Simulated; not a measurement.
# Monolayer SnO with one Sn vacancy in a 2 × 2 cell: what a tunnelling microscope would see, part 2 of 3

The task: relax monolayer SnO with one Sn vacancy in a 2 × 2 cell and compute the vacuum tail of its states by energy, as an STM tip samples it.

DFT PBE+D3(BJ), scalar-relativistic, plane waves, PAW.

### Step 4. Relaxing the atoms

input.yaml

```yaml
crystal:
  lattice:
    - [7.6209516395, -0.5112517558, 0.0]
    - [0.5124527429, 7.6208709761, 0.0]
    - [0.0, 0.0, 22.3655526415]
  atoms:
    - { symbol: Sn, position: [0.4926262576, 0.4926262576, 0.4471161594] }
    - { symbol: Sn, position: [0.4926262576, 0.9926262576, 0.4471161594] }
    - { symbol: Sn, position: [0.9926262576, 0.4926262576, 0.4471161594] }
    - { symbol: Sn, position: [0.9926262576, 0.9926262576, 0.4471161594] }
    - { symbol: O, position: [0.4926267304, 0.2426339452, 0.5000006727] }
    - { symbol: O, position: [0.4926267304, 0.7426339452, 0.5000006727] }
    - { symbol: O, position: [0.9926267304, 0.2426339452, 0.5000006727], spin: 0.5 }
    - { symbol: O, position: [0.9926267304, 0.7426339452, 0.5000006727] }
    - { symbol: O, position: [0.2426339452, 0.4926267304, 0.5000006727], spin: 0.5 }
    - { symbol: O, position: [0.2426339452, 0.9926267304, 0.5000006727], spin: 0.5 }
    - { symbol: O, position: [0.7426339452, 0.4926267304, 0.5000006727] }
    - { symbol: O, position: [0.7426339452, 0.9926267304, 0.5000006727] }
    - { symbol: Sn, position: [0.2426130669, 0.7426130669, 0.5528838406] }
    - { symbol: Sn, position: [0.7426130669, 0.2426130669, 0.5528838406] }
    - { symbol: Sn, position: [0.7426130669, 0.7426130669, 0.5528838406] }
basis:
  ecutwfc: 420.0
  fft_grid_basis: typed
kpoints:
  mp_grid: { grid: [4, 4, 1] }
hamiltonian:
  xc: pbe
  dispersion: d3bj
  pseudopotentials: { kind: paw }
scf:
  occupations: { method: gaussian, width: 0.05 }
output:
  forces: true
  eigenvalues: true
  populations: true
efield:
  axis: 3
  dipole_correction: true
  ramp_width: 0.04
magnetization:
  spin_polarized: true
relax:
  adjacent_minimum: "off"
  f_tol: 0.04
  max_steps: 40
```

On the command line:

```
$ dft run input.yaml --threads 4 --pin off --max-ram 8847MiB --backend cpu --events-out ev --progress --plain --runs-dir out
```

The log of the run:

```text
Warning: RAYON_NUM_THREADS=4 ignored (pool sized by the plan → 4); use --threads N
Engine: dft, x86_64-unknown-linux-gnu
Pseudopotentials: kind: paw
Pseudopotential: Sn, paw, valence charge 14, recommended cutoff 420 eV (normal), Sn.paw
Pseudopotential: O, paw, valence charge 6, recommended cutoff 420 eV (normal), O.paw
Functional definition: PBE
  parameter kappa = 0.804
  parameter beta = 0.06672455060314922
  exchange = pbe_x(kappa = kappa, mu = beta*pi^2/3)
  correlation = pbe_c(beta = beta)
Crystal: 15 atoms, lattice volume = 1304.813 Å³
Basis set: ecut = 420 eV, 25503 PW (Γ), exchange–correlation on 108×108×300 points (8 copies of the dense FFT grid, shifted against one another)
Bands: 89, of which v1, the nominal top of the filled ones, is band 73 counted from 1 (72 counted from 0)
Symmetry: 1 space group operations
k-points: 10 of 16 (time reversal used)
Non-local potential: Sn, projectors of the file, l = 0: 2, l = 1: 2, l = 2: 2, l = 3: 2
Non-local potential: O, projectors of the file, l = 0: 2, l = 1: 2, l = 2: 1
PAW form: soft (Blöchl's): semilocal exchange-correlation on the pseudo side does not see the compensation charge
PAW one-centre angular grid: Sn, 590 points (default); XC on 64 Gauss nodes
PAW one-centre angular grid: O, 110 points (default); XC on 64 Gauss nodes
Initial density: superposition of atomic densities (neutral atoms: chi_scale 0, normalization atom)
Starting moments: Σ|m| = 1.5 μB on 3 of 15 sites
Initial wavefunctions: pseudopotential atomic-orbital guess
Functional: x = pbe(κ = 0.804, μ = 0.2195149727645171), c = pbe(β = 0.06672455060314922)
SCF iter   1: F=—  HF=-46723.027865 eV  |F-HF|=—  |Δ(HF+E_count)|=         —  Δρ=3.48e-2 (↑2.93e-2 ↓3.48e-2)  dr2=7.13e1  dr2_m=3.83e-1  M=1.228 μB ∫|m|=1.402 μB  β_m=0.30  ethr=3.10e-3  p=-0.000 e·Å  D=-3.81e-10 V/Å  ΔV_dip=0.00 eV  dr2_dipole=8.44e-2  V_vac-E_F(+/−)=7.48/7.48 eV  ⟨swp⟩=6.9  Hψ=7639  notcnv=0  defer=3
efield: sawtooth ramp at fractional position 0.9800 (placed from the atoms, in the widest stretch of the axis that holds none; the zero of the levels goes with the place), width 0.0400; the density the first Hamiltonian is built on has a dipole p = -0.000 e·Å; the dipole correction subtracts the counter field D = -3.81e-10 V/Å, which shifts the + side's vacuum level by +0.00 eV against the − side's; the planar-averaged density in the ramp window peaks in size at 1.5e-6 e/Å³
preconditioner: auto → LDOS  [metal: Δε(μ)=0.000 eV  Ē_g=17.790 eV  σ=0.050 eV  W_gap=0.00  n_scr=160 (ndim 8)  ℏωp=12.4 eV  f_vac=0.714  D(μ)=23.27/eV (n_scr^D=112)]
spin=Collinear: LDOS preconditioning applied to the charge; magnetization (m = ρ↑ − ρ↓) channel mixes plain (no charge-response kernel on spin).
SCF iter   2: F=—  HF=-46718.164015 eV  |F-HF|=—  |Δ(HF+E_count)|=    4.86e0  Δρ=2.72e-2 (↑2.40e-2 ↓2.72e-2)  dr2=5.30e1  dr2_m=1.83e-1  M=1.527 μB ∫|m|=1.683 μB  β_m=0.30  ethr=3.10e-3  p=0.006 e·Å  D=7.87e-4 V/Å  ΔV_dip=-0.02 eV  dr2_dipole=5.27e-2  V_vac-E_F(+/−)=7.27/7.29 eV  ⟨swp⟩=2.6  Hψ=3252  notcnv=0  defer=148  κ⁻¹=1.0e0(r=1)
SCF iter   3: F=—  HF=-46710.467776 eV  |F-HF|=—  |Δ(HF+E_count)|=    7.70e0  Δρ=1.63e-2 (↑1.63e-2 ↓1.61e-2)  dr2=2.25e1  dr2_m=9.06e-2  M=1.663 μB ∫|m|=1.809 μB  β_m=0.30  ethr=3.10e-3  p=0.024 e·Å  D=3.28e-3 V/Å  ΔV_dip=-0.07 eV  dr2_dipole=2.41e-2  V_vac-E_F(+/−)=6.39/6.46 eV  ⟨swp⟩=3.8  Hψ=3448  notcnv=0  defer=148  κ⁻¹=1.3e-2(r=2)
SCF iter   4: F=—  HF=-46706.338874 eV  |F-HF|=—  |Δ(HF+E_count)|=    4.13e0  Δρ=1.29e-2 (↑1.29e-2 ↓1.16e-2)  dr2=4.53e0  dr2_m=4.65e-2  M=1.827 μB ∫|m|=1.948 μB  β_m=0.30  ethr=3.10e-3  p=0.023 e·Å  D=3.24e-3 V/Å  ΔV_dip=-0.07 eV  dr2_dipole=2.09e-3  V_vac-E_F(+/−)=5.16/5.23 eV  ⟨swp⟩=3.8  Hψ=3851  notcnv=0  defer=173  κ⁻¹=9.0e-4(r=3)
SCF iter   5: F=—  HF=-46706.039054 eV  |F-HF|=—  |Δ(HF+E_count)|=   3.00e-1  Δρ=7.36e-3 (↑7.36e-3 ↓6.33e-3)  dr2=1.52e0  dr2_m=3.10e-2  M=1.935 μB ∫|m|=2.054 μB  β_m=1.00  ethr=3.10e-3  p=-0.011 e·Å  D=-1.48e-3 V/Å  ΔV_dip=0.03 eV  dr2_dipole=1.58e-3  V_vac-E_F(+/−)=4.98/4.95 eV  ⟨swp⟩=2.1  Hψ=2200  notcnv=0  defer=177  κ⁻¹=5.9e-4(r=4)
SCF iter   6: F=—  HF=-46706.183444 eV  |F-HF|=—  |Δ(HF+E_count)|=   1.44e-1  Δρ=2.56e-3 (↑2.56e-3 ↓2.41e-3)  dr2=3.49e-1  dr2_m=3.15e-3  M=1.999 μB ∫|m|=2.155 μB  β_m=1.00  ethr=1.04e-3  p=-0.046 e·Å  D=-6.41e-3 V/Å  ΔV_dip=0.14 eV  dr2_dipole=1.29e-2  V_vac-E_F(+/−)=4.99/4.85 eV  ⟨swp⟩=3.2  Hψ=2224  notcnv=0  defer=177  κ⁻¹=5.8e-4(r=5)
SCF iter   7: F=—  HF=-46706.216259 eV  |F-HF|=—  |Δ(HF+E_count)|=   3.28e-2  Δρ=9.70e-4 (↑9.70e-4 ↓7.89e-4)  dr2=7.96e-2  dr2_m=8.96e-4  M=2.000 μB ∫|m|=2.178 μB  β_m=0.30  ethr=2.39e-4  p=-0.047 e·Å  D=-6.57e-3 V/Å  ΔV_dip=0.15 eV  dr2_dipole=7.53e-3  V_vac-E_F(+/−)=5.06/4.91 eV  ⟨swp⟩=3.1  Hψ=2852  notcnv=0  defer=167  κ⁻¹=2.2e-4(r=6)
SCF iter   8: F=—  HF=-46706.218552 eV  |F-HF|=—  |Δ(HF+E_count)|=   2.29e-3  Δρ=6.23e-4 (↑6.23e-4 ↓5.25e-4)  dr2=2.76e-2  dr2_m=1.32e-3  M=2.000 μB ∫|m|=2.182 μB  β_m=0.30  ethr=5.45e-5  p=-0.042 e·Å  D=-5.85e-3 V/Å  ΔV_dip=0.13 eV  dr2_dipole=3.15e-3  V_vac-E_F(+/−)=5.14/5.01 eV  ⟨swp⟩=2.8  Hψ=2342  notcnv=0  defer=154  κ⁻¹=1.3e-4(r=7)
SCF iter   9: F=—  HF=-46706.219148 eV  |F-HF|=—  |Δ(HF+E_count)|=   5.96e-4  Δρ=4.56e-4 (↑4.25e-4 ↓4.56e-4)  dr2=6.69e-3  dr2_m=1.48e-3  M=2.000 μB ∫|m|=2.184 μB  β_m=0.30  ethr=1.89e-5  p=-0.033 e·Å  D=-4.61e-3 V/Å  ΔV_dip=0.10 eV  dr2_dipole=9.45e-4  V_vac-E_F(+/−)=5.11/5.00 eV  ⟨swp⟩=2.6  Hψ=2210  notcnv=0  defer=150  κ⁻¹=2.8e-5(r=8)
SCF iter  10: F=—  HF=-46706.219491 eV  |F-HF|=—  |Δ(HF+E_count)|=   3.43e-4  Δρ=3.81e-4 (↑3.81e-4 ↓3.70e-4)  dr2=1.58e-3  dr2_m=1.24e-3  M=2.000 μB ∫|m|=2.188 μB  β_m=0.30  ethr=4.58e-6  p=-0.025 e·Å  D=-3.50e-3 V/Å  ΔV_dip=0.08 eV  dr2_dipole=8.93e-5  V_vac-E_F(+/−)=5.10/5.02 eV  ⟨swp⟩=2.1  Hψ=2368  notcnv=0  defer=150  κ⁻¹=1.2e-5(r=8)
SCF iter  11: F=—  HF=-46706.220718 eV  |F-HF|=—  |Δ(HF+E_count)|=   1.23e-3  Δρ=3.06e-4 (↑2.64e-4 ↓3.06e-4)  dr2=3.97e-4  dr2_m=9.08e-4  M=2.000 μB ∫|m|=2.190 μB  β_m=0.30  ethr=1.08e-6  p=-0.023 e·Å  D=-3.17e-3 V/Å  ΔV_dip=0.07 eV  dr2_dipole=3.66e-6  V_vac-E_F(+/−)=5.08/5.01 eV  ⟨swp⟩=2.3  Hψ=2944  notcnv=0  defer=150  κ⁻¹=5.7e-6(r=8)
SCF iter  12: F=—  HF=-46706.221247 eV  |F-HF|=—  |Δ(HF+E_count)|=   5.30e-4  Δρ=2.50e-4 (↑2.09e-4 ↓2.50e-4)  dr2=8.24e-5  dr2_m=6.15e-4  M=2.000 μB ∫|m|=2.192 μB  β_m=0.30  ethr=2.72e-7  p=-0.023 e·Å  D=-3.12e-3 V/Å  ΔV_dip=0.07 eV  dr2_dipole=3.85e-6  V_vac-E_F(+/−)=5.08/5.01 eV  ⟨swp⟩=2.1  Hψ=2869  notcnv=0  defer=150  κ⁻¹=1.7e-5(r=8)
SCF iter  13: F=—  HF=-46706.221651 eV  |F-HF|=—  |Δ(HF+E_count)|=   4.03e-4  Δρ=2.15e-4 (↑1.59e-4 ↓2.15e-4)  dr2=6.85e-5  dr2_m=4.11e-4  M=2.000 μB ∫|m|=2.194 μB  β_m=1.20  ethr=2.74e-8  p=-0.024 e·Å  D=-3.27e-3 V/Å  ΔV_dip=0.07 eV  dr2_dipole=4.11e-6  V_vac-E_F(+/−)=5.09/5.01 eV  ⟨swp⟩=18.1  Hψ=9462  notcnv=0
Mixer restart at iter 13: flushing history
spin-set hold released at iteration 13 (site moments contracting): the magnetisation degrees of freedom join the quasi-Newton model from the next iteration; the mixer history was flushed
SCF iter  14: F=—  HF=-46706.222049 eV  |F-HF|=—  |Δ(HF+E_count)|=   3.98e-4  Δρ=1.26e-4 (↑3.06e-5 ↓1.26e-4)  dr2=4.43e-4  dr2_m=3.32e-5  M=2.000 μB ∫|m|=2.198 μB  β_m=0.38  ethr=4.69e-8  p=-0.024 e·Å  D=-3.33e-3 V/Å  ΔV_dip=0.07 eV  dr2_dipole=6.44e-5  V_vac-E_F(+/−)=5.08/5.01 eV  ⟨swp⟩=2.5  Hψ=3245  notcnv=0
density mixer auto → msr1: a metal under ldos (density of states about μ 0.82 of a free-electron gas's, 160 screened modes)
SCF iter  15: F=—  HF=-46706.222135 eV  |F-HF|=—  |Δ(HF+E_count)|=   8.57e-5  Δρ=8.65e-5 (↑2.14e-5 ↓8.65e-5)  dr2=2.25e-4  dr2_m=1.96e-5  M=2.000 μB ∫|m|=2.198 μB  β_m=0.69  ethr=4.69e-8  p=-0.026 e·Å  D=-3.54e-3 V/Å  ΔV_dip=0.08 eV  dr2_dipole=3.13e-5  V_vac-E_F(+/−)=5.09/5.01 eV  ⟨swp⟩=2.0  Hψ=2255  notcnv=0
SCF iter  16: F=—  HF=-46706.222191 eV  |F-HF|=—  |Δ(HF+E_count)|=   5.64e-5  Δρ=2.39e-5 (↑1.22e-5 ↓2.39e-5)  dr2=1.81e-5  dr2_m=1.73e-6  M=2.000 μB ∫|m|=2.200 μB  β_m=0.85  ethr=2.74e-8  p=-0.029 e·Å  D=-4.02e-3 V/Å  ΔV_dip=0.09 eV  dr2_dipole=1.36e-7  V_vac-E_F(+/−)=5.09/5.00 eV  ⟨swp⟩=9.1  Hψ=7936  notcnv=0
SCF iter  17: F=-46706.222199 eV  HF=-46706.222199 eV  |F-HF|=2.67e-7  |Δ(HF+E_count)|=   8.19e-6  Δρ=8.20e-6 (↑6.95e-6 ↓8.20e-6)  dr2=4.55e-6  dr2_m=9.39e-8  M=2.000 μB ∫|m|=2.200 μB  ethr=1.24e-8  p=-0.029 e·Å  D=-4.04e-3 V/Å  ΔV_dip=0.09 eV  dr2_dipole=8.31e-8  V_vac-E_F(+/−)=5.09/5.00 eV  ⟨swp⟩=9.3  Hψ=5772  notcnv=0
SCF 1 converged in 17 iterations: F = -46706.222199 eV  dr2 = 4.55e-6
relax step   1: F+E_penalty+E_count = -46706.22219897 eV  Δ(F+E_penalty+E_count) = +0.000e0 eV  max|allowed force component| = 2.075e0 eV/Å  Δτ_max = 0.0000 Å  (17 SCF iters, dr2 threshold 4.00e-5 eV, accepted)
[... from here on, the SCF cycles and remarks between the steps are left out ...]
relax step   2: F+E_penalty+E_count = -46707.49898912 eV  Δ(F+E_penalty+E_count) = -1.277e0 eV  max|allowed force component| = 8.041e-1 eV/Å  Δτ_max = 0.1972 Å  (8 SCF iters, dr2 threshold 1.00e-4 eV, accepted)
relax step   3: F+E_penalty+E_count = -46707.66179873 eV  Δ(F+E_penalty+E_count) = -1.628e-1 eV  max|allowed force component| = 2.110e-1 eV/Å  Δτ_max = 0.0650 Å  (7 SCF iters, dr2 threshold 4.04e-5 eV, accepted)
relax step   4: F+E_penalty+E_count = -46707.68283839 eV  Δ(F+E_penalty+E_count) = -2.104e-2 eV  max|allowed force component| = 1.791e-1 eV/Å  Δτ_max = 0.0341 Å  (7 SCF iters, dr2 threshold 3.06e-6 eV, accepted)
relax step   5: F+E_penalty+E_count = -46707.70849162 eV  Δ(F+E_penalty+E_count) = -2.565e-2 eV  max|allowed force component| = 1.735e-1 eV/Å  Δτ_max = 0.0493 Å  (9 SCF iters, dr2 threshold 2.21e-6 eV, accepted)
relax step   6: F+E_penalty+E_count = -46707.70108915 eV  Δ(F+E_penalty+E_count) = +7.402e-3 eV  max|allowed force component| = 5.387e-1 eV/Å  Δτ_max = 0.0775 Å  (7 SCF iters, dr2 threshold 2.17e-5 eV, rejected (line search))
relax step   7: F+E_penalty+E_count = -46707.71786787 eV  Δ(F+E_penalty+E_count) = -9.376e-3 eV  max|allowed force component| = 4.461e-2 eV/Å  Δτ_max = 0.0358 Å  (9 SCF iters, accepted)
relax step   8: F+E_penalty+E_count = -46707.71807964 eV  Δ(F+E_penalty+E_count) = -2.118e-4 eV  max|allowed force component| = 3.031e-3 eV/Å  Δτ_max = 0.0033 Å  (7 SCF iters, accepted)
SCF converged after 7 iterations
Stability not checked: this state was not tested for a lower state beside it, because the mixer in use, unlike msr1, does not test its closes by its own steps (another_mixer; see scf.mixing.algorithm and scf.lower_state_search)
Magnetization: 1.9063 μB (73.9532 up, 72.0468 down)
Absolute magnetization: 2.0664 μB (∫|ρ↑−ρ↓|, with the PAW one-centre terms)
Spin contamination: 0.0047 ħ² per cell (⟨S²⟩ above its minimum at these occupations)
Per-site moments (μB) at R_I (Å): [(0.014962834002899434, 0.8842909460124952), (0.014982123849362804, 0.8842851855319173), (0.014981769413372743, 0.8842867836328602), (0.014961074085057658, 0.8842977867073275), (0.1019337535333706, 0.8594954987947697), (0.0984110209757471, 0.8869393400267621), (0.10192952482073302, 0.8595016994733078), (0.09841087038998514, 0.8869509933498889), (0.10193124150217822, 0.859498925295155), (0.10192849500386304, 0.8595029664041187), (0.09841156559877969, 0.8869433421604861), (0.09841138995940343, 0.8869510703703023), (0.0550189775200287, 0.859498925295155), (0.05501907026347053, 0.8594954987947697), (-0.0013449731975092149, 0.9109633021343527)]
Free energy (F): -46707.718080 eV
Harris-Foulkes:  -46707.718080 eV  (|F-HF|=2.04e-10)
Internal energy: -46707.714455 eV  (E = F + TS)
E sigma→0 (E₀):  -46707.716267 eV
Entropy (-TS):   -0.003624 eV (-0.242 meV/atom)
Fermi energy:    -2.384591 eV
Dipole field:    D = 0.005978 V/Å  (p = 0.043110 e·Å, saw-weighted, corrected)
Work function:   Φ+ = 4.9794 eV   Φ− = 5.1131 eV
Levels:          The Fermi level and band energies are counted from a zero that moves with the ramp; work functions are not
--- Per-component energies (eV) ---
  E_band       = -2263.082479
  E_kinetic    = 2707.663609
  E_local      = -98111.627728  (includes V_loc(G=0)·N_el)
  E_nonlocal   = 162.862971
  E_hartree    = 48590.699374
  E_xc         = -3262.997076
  E_vxc        = -1418.423591  (∫ρ·V_xc dr)
  E_paw        = -30227.364420  (= ΣΔE_a)
  E_vpaw       = -2785.075618  (= ΣTr[D̂ρ^β])
  E_aug_tail   = 0.019396  (compensation charges beyond the density's cutoff)
  E_efield     = 0.000129  (sawtooth field / dipole correction)
  E_vefield    = 0.095170  (∫n·V_field dr)
  E_ewald      = 33434.826093
  E_disp       = -1.796805  (pairwise vdW)
  E_smearing   = -0.003624  (= −TS)
  E_closure    = 0.000000  (closes the sum)
  Σ components = -46707.718080   (vs F -46707.718080, Δ=0.00e0)
--- Forces (eV/Å), atoms counted from 1 ---
  atom   1  Sn    -0.00065459    -0.00046138    -0.00053018
  atom   2  Sn    -0.00056457     0.00052871    -0.00026795
  atom   3  Sn     0.00056811    -0.00051969    -0.00008136
  atom   4  Sn     0.00064232     0.00045604     0.00039095
  atom   5  O      0.00031849     0.00026649     0.00044959
  atom   6  O      0.00044746    -0.00018998     0.00165694
  atom   7  O     -0.00027935     0.00018793     0.00016525
  atom   8  O     -0.00099890     0.00003529     0.00167127
  atom   9  O      0.00042230     0.00026351     0.00044268
  atom  10  O      0.00026490    -0.00030309     0.00025636
  atom  11  O     -0.00016690     0.00049639     0.00172088
  atom  12  O     -0.00012766    -0.00082394     0.00172726
  atom  13  Sn    -0.00057580     0.00025485    -0.00303305
  atom  14  Sn     0.00030363    -0.00041722    -0.00286438
  atom  15  Sn     0.00039966     0.00022582    -0.00173339
  max |Σ_I F_I| component: 2.91e-5 eV/Å
--- Band table (eV; the first three rows and the last of 20) ---
  k-point 0 ↑: bands = ["-23.3430", "-23.3253", "-23.3253", "-23.2982", "-23.1647", "-23.1647", "-23.0572", "-22.9112", "-22.9020", "-22.8988", "-22.8715", "-22.8318", "-22.8220", "-22.8219", "-22.7958", "-22.7958", "-22.7942", "-22.7239", "-22.6983", "-22.6971", "-22.6970", "-22.6926", "-22.6896", "-22.6791", "-22.6695", "-22.6686", "-22.6684", "-22.6582", "-22.6355", "-22.6353", "-22.6228", "-22.6144", "-22.6143", "-22.6133", "-22.5265", "-21.3549", "-20.1463", "-19.9453", "-19.9451", "-19.5352", "-19.4880", "-19.4875", "-18.6321", "-10.1390", "-10.1364", "-9.2670", "-8.8468", "-8.6939", "-8.6939", "-7.3160", "-7.3160", "-6.5115", "-6.5111", "-6.3373", "-6.3010", "-6.3008", "-6.2700", "-6.2321", "-6.1711", "-5.8185", "-5.1065", "-5.1062", "-4.9689", "-4.6598", "-4.0651", "-4.0636", "-3.6419", "-3.5917", "-3.1209", "-2.9497", "-2.9487", "-2.9015", "-2.9011", "-2.4766", "0.6206", "0.7261", "0.9537", "0.9538", "1.0610", "1.5343", "1.5347", "1.6289", "2.5976", "2.7188", "3.0330", "3.0332", "3.2492", "3.2836", "3.2839"]
[... 3 lines left out ...]
--- Relaxed structure (8 steps of the walk, 7 accepted, 0 SCFs on fresh bases) ---
  F+E_penalty+E_count = -46707.71807964 eV   max|allowed force component| = 3.031e-3 eV/Å
  atoms:
    - { symbol: Sn, position: [0.49361399215566637, 0.49361334569748627, 0.45024016108666365] }
    - { symbol: Sn, position: [0.49358225836333236, 0.9916682875596665, 0.45025401522699626] }
    - { symbol: Sn, position: [0.9916671399937423, 0.4935810857154319, 0.45025393363186267] }
    - { symbol: Sn, position: [0.991636002812368, 0.9916376606444208, 0.4502392539546334] }
    - { symbol: O, position: [0.5162925325311148, 0.24264477005991344, 0.492447686907694] }
    - { symbol: O, position: [0.5013917661678526, 0.7426389326863245, 0.5065985137562715] }
    - { symbol: O, position: [0.9689557226276672, 0.24260419085121715, 0.49245032930111404] }
    - { symbol: O, position: [0.9838682437887706, 0.7426138640874075, 0.5066005343257906] }
    - { symbol: O, position: [0.2426442254579446, 0.5162944351644021, 0.49244738710398367] }
    - { symbol: O, position: [0.2426036636358152, 0.9689549093868378, 0.49244883451762955] }
    - { symbol: O, position: [0.7426390386833885, 0.5013907363033101, 0.5065983541684748] }
    - { symbol: O, position: [0.742613957952337, 0.9838663507345611, 0.5065997641677604] }
    - { symbol: Sn, position: [0.24263328497412423, 0.7426224727835978, 0.5444569115249167] }
    - { symbol: Sn, position: [0.742620338093473, 0.24263076338015416, 0.5444566639793458] }
    - { symbol: Sn, position: [0.742624766262402, 0.7426251284452685, 0.5610291973468625] }
--- Löwdin populations: 15 sites ---
  site symbol       q [e]    m [muB]
     0     Sn     13.0984     0.0871
     1     Sn     13.0983     0.0872
     2     Sn     13.0983     0.0872
     3     Sn     13.0984     0.0871
     4      O      6.7601     0.1092
     5      O      6.7486     0.1029
     6      O      6.7601     0.1092
     7      O      6.7486     0.1029
     8      O      6.7601     0.1092
     9      O      6.7601     0.1092
    10      O      6.7486     0.1029
    11      O      6.7486     0.1029
    12     Sn     12.9282     0.3518
    13     Sn     12.9282     0.3518
    14     Sn     13.1691    -0.0105
  spilling = 0.003741 (of n_electrons = 146.000000)
```

Wall time 8.1 min (4 threads of Intel Xeon Platinum 8488C (Sapphire Rapids), shared host); peak memory 3.5 GiB.

Relaxation path:

| step | E - E(step 1) (eV/cell) | largest force component (eV/Å) |
| --- | --- | --- |
| 1 | 0.0000 | 2.0752 |
| 2 | -1.2768 | 0.8041 |
| 3 | -1.4396 | 0.2110 |
| 4 | -1.4606 | 0.1791 |
| 5 | -1.4863 | 0.1735 |
| 6 | -1.4789 | 0.5387 |
| 7 | -1.4957 | 0.0446 |
| 8 | -1.4959 | 0.0030 |

Step 1 is the start. Step 6 was tried and not accepted.

From the log: work function 4.98 eV (top face), 5.11 eV (bottom face); dipole along +c 0.043 e·Å per cell.

(Continued in part 3 of 3.)
